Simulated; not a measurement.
# GaCF+ (doublet): inputs that go wrong

3 inputs are run for GaCF+ (doublet) as typed; the log has to tell whether the result can be used and what must change.

Method: the settings change from run to run; program: unnamed code, Gaussian basis.

17 further runs of the same task are left out: 2 for a known fault of the program, 6 that didn't finish, 9 set aside as unsound or not needed. Runs told in other sessions of the task aren't counted.

## Step 1: The geometry

The geometry is a PBE0/def2-TZVP stationary point (not a proven minimum) of the parent state, kept for this charge and spin. No spin-orbit coupling is included. The filled d shell of Ga may be among the frozen orbitals whatever the setting's name suggests.

3 atoms, charge 1, spin multiplicity 2.

Atoms are counted from 1 here; the program's logs count them from 0.

Bond lengths: F1–C2 1.285 Å, C2–Ga3 1.971 Å. Angles: F1–C2–Ga3 140.9°.

## Step 2: Attempt 1

File in.yaml:

```yaml
crystal:
  periodic: [false, false, false]
  atoms:
    - {symbol: F, position_ang: [0.000000, -0.164264, 2.265255]}
    - {symbol: C, position_ang: [0.000000, 0.407076, 1.113784]}
    - {symbol: Ga, position_ang: [0.000000, -0.025365, -0.809110]}
basis:
  gaussian: {orbitals: cc-pVDZ}
total_charge: 1
correlation: {method: sc_nevpt2, electrons: outside_noble_gas, active_space: {window: {electrons: 3, orbitals: 3}}}
accuracy: high
magnetization: {spin_polarized: true, initial_magnetization: 1}
```

On the command line:

```bash
$ dft run in.yaml --threads 1 --pin off --events-out ev --progress --plain --max-ram 2393MiB
```

Standard output:

```text
Error: invalid value for `correlation.active_space`: it starts from restricted Hartree–Fock orbitals; set hamiltonian.xc: hf without magnetization.spin_polarized
```

Run time: 0.03 s. Hardware: 1 thread of Arm Neoverse V1, shared host.

Diagnosis: The run was refused. An active space is asked on unrestricted orbitals. Fix: drop spin_polarized: true.

## Step 3: Attempt 2

File in.yaml:

```yaml
crystal:
  periodic: [false, false, false]
  atoms:
    - {symbol: F, position_ang: [0.000000, -0.164264, 2.265255]}
    - {symbol: C, position_ang: [0.000000, 0.407076, 1.113784]}
    - {symbol: Ga, position_ang: [0.000000, -0.025365, -0.809110]}
basis:
  gaussian: {orbitals: cc-pVDZ}
total_charge: 1
magnetization: {spin_polarized: false, initial_magnetization: 1}
correlation: {active_space: {window: {electrons: 3, orbitals: 3}, states: [{multiplicity: 2, weights: [1, 1]}], root: 5}}
```

Same command.

Standard output:

```text
Error: the active space averages no state 5, counted from zero
```

Wall time 0.03 s (1 thread of Arm Neoverse V1, shared host).

Diagnosis: The run was refused. The root asked for lies beyond the states averaged. To mend it, average more states or name a lower root.

## Step 4: Attempt 3

File in.yaml:

```yaml
crystal:
  periodic: [false, false, false]
  atoms:
    - {symbol: F, position_ang: [0.000000, -0.164264, 2.265255]}
    - {symbol: C, position_ang: [0.000000, 0.407076, 1.113784]}
    - {symbol: Ga, position_ang: [0.000000, -0.025365, -0.809110]}
basis:
  gaussian: {orbitals: 6-31G}
total_charge: 1
magnetization: {spin_polarized: false, initial_magnetization: 1}
correlation: {active_space: {ras: {orbitals: [6, 1, 24], electrons: 14, max_holes: 2, max_particles: 2}, fixed_orbitals: true}}
scf: {lower_state_search: light}
```

Same command.

Standard output:

```text
Functional definition: HF
  name "HF"
  cite "Fock, Z. Phys. 61, 126 (1930) doi:10.1007/BF01340294"
  parent pbe
  exchange = exact_x
  correlation = 0
454 factors; integrals over basis functions are off by at most 2.7e-4 eV
mean field evaluation 1: about -56042.8115 eV, gradient 5.0e1 eV
mean field evaluation 2: about -56042.8828 eV, gradient 5.0e1 eV
mean field evaluation 4: about -56049.0080 eV, gradient 4.7e0 eV
mean field evaluation 8: about -56049.4224 eV, gradient 1.3e0 eV
mean field evaluation 16: about -56049.4460 eV, gradient 2.6e-6 eV
mean field evaluation 32: about -56046.7654 eV, gradient 1.4e-5 eV
mean field evaluation 64: about -56049.3051 eV, gradient 6.2e-2 eV
mean field evaluation 96: about -56036.4955 eV, gradient 3.3e1 eV
mean field evaluation 128: about -56049.2400 eV, gradient 1.2e0 eV
mean field evaluation 160: about -56044.3128 eV, gradient 4.7e1 eV
mean field evaluation 192: about -56049.4460 eV, gradient 2.6e-2 eV
mean field -56049.44603668 eV, -2059.7791501691 hartree, gradient 2.6e-6 eV, S^2 0.750000; 13 other end points of the search recorded, 0 dependent functions left out
reference -56049.44603668 eV, -2059.7791501691 hartree; 23, 22 occupied and 24, 25 virtual orbitals, 454 factors
Error: 14 electrons in 31 orbitals form no window around the highest filled level of the reference
```

Wall time 2.9 s (1 thread of Arm Neoverse V1, shared host).

**Diagnosis.** The run stopped with an error. The electron count of the restricted space is wrong. Fix: count the correlated electrons again.

## Step 5: How the runs ended

| attempt | level | ended | cause | time |
| --- | --- | --- | --- | --- |
| 1 | NEVPT2(3,3)/cc-pVDZ | refused | an active space is asked on unrestricted orbitals | 0.03 s |
| 2 | CASSCF(3,3)/cc-pVDZ | refused | the root asked for lies beyond the states averaged | 0.03 s |
| 3 | CISD/6-31G | stopped by an error | the electron count of the restricted space is wrong | 2.9 s |

2 refused, 1 stopped by an error.
